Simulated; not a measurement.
# Hf: stress in a strained cell

Hf is deformed so: zz strain of +2 %. What stress and forces result, by LAPW, PAW and all-electron datasets made for the crystal?

Program: an electronic-structure code. Level of theory: DFT PBEsol, scalar-relativistic. These are calculated values, not measurements.

### 1 The starting structure

It takes space group Fm-3m (No. 225, cubic). The conventional cell has a = 4.440 Å, b = 4.440 Å, c = 4.440 Å, α = 90.00°, β = 90.00°, γ = 90.00°. Hf (site symmetry m-3m) has 12 Hf at 3.14 Å as nearest neighbours.

As a file:

```
Hf
1.0
     0.00000    2.22000    2.22000
     2.22000    0.00000    2.22000
     2.22000    2.22000    0.00000
Hf
1
Direct
  0.00000 0.00000 0.00000
```

### 2 After the deformation

Space group Fm-3m before, I4/mmm after.

### 3 LAPW, all electrons

File input.yaml:

```yaml
crystal:
  lattice:
    - [0.0, 2.22, 2.2644]
    - [2.22, 0.0, 2.2644]
    - [2.22, 2.22, 0.0]
  atoms:
    - { symbol: Hf, position: [0.0, 0.0, 0.0] }
kpoints:
  mp_grid: { grid: [16, 16, 16] }
  band_path:
    path:
      - [0.0, 0.0, 0.0]
      - [0.0, 0.5, 0.5]
      - [0.25, 0.75, 0.5]
      - [0.0, 0.5, 0.0]
      - [0.0, 0.0, 0.0]
      - [0.5, 0.5, 0.0]
      - [0.3701460977, 0.6298539023, 0.0]
      - [-0.3701460977, 0.3701460977, 0.0]
      - [0.0, 0.0, 0.0]
    npoints: 5
scf:
  occupations: { method: fermi_dirac, width: 0.03 }
hamiltonian:
  xc: pbesol
  pseudopotentials: { kind: all_electron, lapw: { basis_error: 0.00025 } }
output:
  forces: true
  stress: true
  eigenvalues: true
```

Command:

```console
dft run input.yaml --threads 1 --pin off --max-ram 3072MiB --backend cpu --events-out ev --progress --plain --runs-dir out
```

Standard output, cut to the lines that bear on the results:

```text
LAPW: plane waves up to 8.040 Å⁻¹, error target 2.5e-4 eV per atom; small_component_spin mean_spin; Hf in spheres of 1.570 Å, 36 of its electrons in bands, Dirac shells []
[...]
Pseudopotentials: kind: all_electron
Pseudopotential: Hf, LAPW, valence charge 36, Koelling and Harmon's equation, gaussian nucleus
Functional definition: PBEsol
[...]
Crystal: 1 atoms, lattice volume = 22.320 Å³
Basis set: ecut = 246.30346768137358 eV, 181 PW (Γ), exchange–correlation at level 2
Bands: 22, of which v1, the nominal top of the filled ones, is band 18 counted from 1 (17 counted from 0)
Symmetry: 16 space group operations
Space group: I4/mmm (ITA 139), of the structure as read, at distance tolerance 2.8e-5 Å
k-points: 349 of 4096
[...]
SCF iter   1: F=—  HF=-410126.967532 eV  |F-HF|=—  |Δ(HF+E_count)|=         —  Δρ=1.91e-2  dr2=5.94e-2  ethr=1.64e-4  ⟨swp⟩=2.9  Hψ=48985  notcnv=0
[...]
the basis was enlarged: its passes take 496.0 KiB over the memory plan, 1 of 1 planned eigensolver slots
[...]
SCF iter   8: F=-410126.853809 eV  HF=-410126.853809 eV  |F-HF|=1.47e-8  |Δ(HF+E_count)|=   8.44e-8  Δρ=9.89e-6  dr2=2.00e-8  ethr=2.99e-9  ⟨swp⟩=2.0  Hψ=23089  notcnv=0
[...]
NSCF: frozen V_eff on 41 k-points
SCF converged after 8 iterations
Free energy (F): -410126.853809 eV
[...]
E sigma→0 (E₀):  -410126.851112 eV
Entropy (-TS):   -0.005394 eV (-5.394 meV/atom)
Fermi energy:    19.934846 eV
[...]
--- Forces (eV/Å), atoms counted from 1 ---
  atom   1  Hf    -0.00000000     0.00000000     0.00000000
[...]
--- Stress (GPa, compression-positive) ---
       -3.347913       0.000000       0.000000
        0.000000      -3.347913       0.000000
        0.000000       0.000000      -3.956646
  P = ⅓ Tr σ = -3.5508 GPa (-35.508 kbar)
--- Band table (eV; the first three rows and the last of 349) ---
  k-point 0: bands = ["-180.9986", "-180.9961", "-180.9863", "-180.9839", "-180.9839", "-41.7502", "-10.0160", "-10.0156", "-10.0156", "8.2748", "8.2947", "8.2959", "8.2959", "8.3687", "8.3700", "8.3700", "12.7175", "21.1612", "21.3928", "21.3928", "23.9313", "24.2706"]
[...]
```

It took 29 s on 1 thread of Intel Xeon 6975P-C (Granite Rapids), shared host; peak memory 0.69 GiB.

Read from it: pressure -3.55 GPa; no gap.

### 4 PAW with frozen cores

File input.yaml:

```yaml
crystal:
  lattice:
    - [0.0, 2.22, 2.2644]
    - [2.22, 0.0, 2.2644]
    - [2.22, 2.22, 0.0]
  atoms:
    - { symbol: Hf, position: [0.0, 0.0, 0.0] }
kpoints:
  mp_grid: { grid: [16, 16, 16] }
scf:
  occupations: { method: fermi_dirac, width: 0.03 }
hamiltonian:
  xc: pbesol
  pseudopotentials: { kind: paw }
output:
  forces: true
  stress: true
  eigenvalues: true
  efg: { contact_densities: true }
```

Command:

```console
dft run input.yaml --threads 1 --pin off --max-ram 3072MiB --backend cpu --events-out ev --progress --plain --runs-dir out
```

Standard output, cut to the lines that bear on the results:

```text
Hf: output.efg is read without spin–orbit coupling, which moves field gradients at and beside such atoms by some per cent and up to a factor of two; PAW files take it under magnetization.noncollinear and magnetization.spin_orbit
[...]
Pseudopotentials: kind: paw
Pseudopotential: Hf, paw, valence charge 26, recommended cutoff 420 eV (normal)
Functional definition: PBEsol
[...]
Crystal: 1 atoms, lattice volume = 22.320 Å³
Basis set: ecut = 420 eV, 427 PW (Γ), exchange–correlation on 48×48×48 points (8 copies of the dense FFT grid, shifted against one another)
Bands: 17, of which v1, the nominal top of the filled ones, is band 13 counted from 1 (12 counted from 0)
Symmetry: 16 space group operations
Space group: I4/mmm (ITA 139), of the structure as read, at distance tolerance 2.8e-5 Å
k-points: 349 of 4096
[...]
SCF converged after 7 iterations
Free energy (F): -15597.947287 eV
[...]
E sigma→0 (E₀):  -15597.944592 eV
Entropy (-TS):   -0.005390 eV (-5.390 meV/atom)
Fermi energy:    19.615014 eV
[...]
--- Forces (eV/Å), atoms counted from 1 ---
  atom   1  Hf     0.00000000    -0.00000000     0.00000000
[...]
--- Stress (GPa, compression-positive) ---
       -3.373013       0.000000       0.000000
        0.000000      -3.373013       0.000000
        0.000000       0.000000      -3.980853
  P = ⅓ Tr σ = -3.5756 GPa (-35.756 kbar)
--- PAW observables at the nuclei: V_zz in 10²¹ V/m², potentials from the cell's mean, atoms counted from 1 ---
  atom   1  Hf V_zz =    -1.836878   η = 0.0000   by run symmetry: allowed
            electrostatic potential = -14183.558001 V   contact ρ = 7519144.937001 e/Å³
--- Band table (eV; the first three rows and the last of 349) ---
  k-point 0: bands = ["-42.0657", "-10.3347", "-10.3345", "-10.3345", "7.9632", "7.9829", "7.9840", "7.9840", "8.0571", "8.0583", "8.0583", "12.3986", "20.8420", "21.0737", "21.0737", "23.6119", "23.9509"]
[...]
```

It took 5.7 s on 1 thread of Intel Xeon 6975P-C (Granite Rapids), shared host; peak memory 0.51 GiB.

Result: pressure -3.58 GPa; no gap; Vzz Hf -1.84 (η = 0.00) (10²¹ V/m²).

### 5 All-electron PAW on datasets made for the crystal

Edit input.yaml of step 4 so:

```diff
@@ -13,3 +13,3 @@
   xc: pbesol
-  pseudopotentials: { kind: paw }
+  pseudopotentials: { kind: all_electron, datasets: crystal }
 output:
```

Command:

```console
dft run input.yaml --threads 1 --pin off --max-ram 3072MiB --backend cpu --events-out ev --progress --plain --runs-dir out
```

Standard output, cut to the lines that bear on the results:

```text
[...]
band count auto-derived: 18 (N_el = 26.0; filled up to band 13; 17 by the electrons, moments and atoms)
Hf: output.efg is read without spin–orbit coupling, which moves field gradients at and beside such atoms by some per cent and up to a factor of two; PAW files take it under magnetization.noncollinear and magnetization.spin_orbit
[...]
Pseudopotentials: kind: all_electron
Pseudopotential: Hf, paw, valence charge 26, recommended cutoff 400 eV (normal), Koelling and Harmon's equation, gaussian nucleus
Functional definition: PBEsol
[...]
Crystal: 1 atoms, lattice volume = 22.320 Å³
Basis set: ecut = 400 eV, 411 PW (Γ), exchange–correlation on 48×48×48 points (8 copies of the dense FFT grid, shifted against one another)
Bands: 18, of which v1, the nominal top of the filled ones, is band 13 counted from 1 (12 counted from 0)
Symmetry: 16 space group operations
[...]
Fermi energy:    19.934832 eV
[...]
  The terms above E_closure are by the made datasets' own strengths, without shells solved beside the bands.
--- Forces (eV/Å), atoms counted from 1 ---
  atom   1  Hf     0.00000000     0.00000000     0.00000000
[...]
--- Stress (GPa, compression-positive) ---
       -3.348687       0.000000       0.000000
        0.000000      -3.348687       0.000000
        0.000000       0.000000      -3.957664
  P = ⅓ Tr σ = -3.5517 GPa (-35.517 kbar)
--- PAW observables at the nuclei: V_zz in 10²¹ V/m², potentials from the cell's mean, atoms counted from 1 ---
  atom   1  Hf V_zz =    -1.829508   η = 0.0000   by run symmetry: allowed
            electrostatic potential = -14180.862644 V   contact ρ = 7515632.384223 e/Å³
--- Band table (eV; the first three rows and the last of 349) ---
  k-point 0: bands = ["-41.7502", "-10.0160", "-10.0155", "-10.0155", "8.2747", "8.2948", "8.2962", "8.2962", "8.3688", "8.3701", "8.3701", "12.7175", "21.1612", "21.3928", "21.3928", "23.9314"]
[...]
```

Run time: 21 s. Hardware: 1 thread of Intel Xeon 6975P-C (Granite Rapids), shared host; peak memory 0.76 GiB.

In short: pressure -3.55 GPa; no gap; Vzz Hf -1.83 (η = 0.00) (10²¹ V/m²).

### 6 Stress and forces compared

Stress (GPa, compression positive):

```tsv
method	xx	yy	zz	yz	xz	xy
LAPW	-3.35	-3.35	-3.96	0.00	0.00	0.00
PAW	-3.37	-3.37	-3.98	0.00	0.00	0.00
crystal datasets	-3.35	-3.35	-3.96	0.00	0.00	0.00
```

| method | pressure (GPa) | Vzz Hf (10²¹ V/m²) | SCF cycles, all passes |
| --- | --- | --- | --- |
| LAPW | -3.55 | – | 8 |
| PAW | -3.58 | -1.84 | 7 |
| crystal datasets | -3.55 | -1.83 | 10 |

### 7 Outcome

| quantity | value |
| --- | --- |
| pressure | LAPW -3.55, PAW -3.58, crystal datasets -3.55 GPa |
| largest shear or deviatoric stress (LAPW) | 0.41 GPa |

What this shows: The largest part of the stress beyond the pressure is 0.41 GPa in size, in the zz component. No run of the undeformed cell stands beside it, so the pressure holds what the given cell had before the change. PAW: stress within 0.03 GPa of LAPW. Crystal datasets: stress within 0.01 GPa of LAPW. Spin-orbit coupling is left out, though the cell holds Hf; in elements this heavy it can shift bands and gaps by tenths of an eV.
